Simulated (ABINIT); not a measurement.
# BiTe in ABINIT: the effect of target pressure

The system is BiTe.

```
CELL_PARAMETERS angstrom
2.42271 1.39875 3.31729
-2.42271 1.39875 3.31729
0.00000 -2.79750 3.31729
ATOMIC_POSITIONS crystal
Bi 0.50000 0.50000 0.50000
Te 0.00000 0.00000 0.00000
```

The cell comes from a database or a generator and needn't be the stable form of this composition.

Alike in all runs:

```yaml
Program: ABINIT 10.8.3 (patched build)
Task: relaxation of cell and atoms
Functional: PBE
Potentials_or_basis: JTH PAW PBE v2.0
Cutoff: 599 eV
k_mesh: 7 × 7 × 7
Occupations: fermi-dirac, width 0.05 eV
Spin: no spin polarisation
```

Each run relaxes the cell or the atoms first.

```tsv
target pressure	relaxed volume (Å³/atom)
0 GPa	33.78
5 GPa	30.38
10 GPa	?
20 GPa	24.22
```

Task: What does the run with target pressure 10 GPa give?

Result: Relaxed volume 26.52 Å³/atom.

Worked out: A straight line through the other rows of the relaxed volume, of slope -0.462 Å³/atom per GPa, gives 28.69 Å³/atom, against the run's 26.52.

Caveats: the volume moved by over 15 % (some runs).

Cost: 4 timed runs behind this (PBE cell relaxation; inputs of 2 atoms) took 2.6 to 16 min of wall time each, on one thread of Arm Neoverse V1. Launch command: `abinit run.abi > log 2>&1`. The hosts were shared with other jobs, which can slow a run.
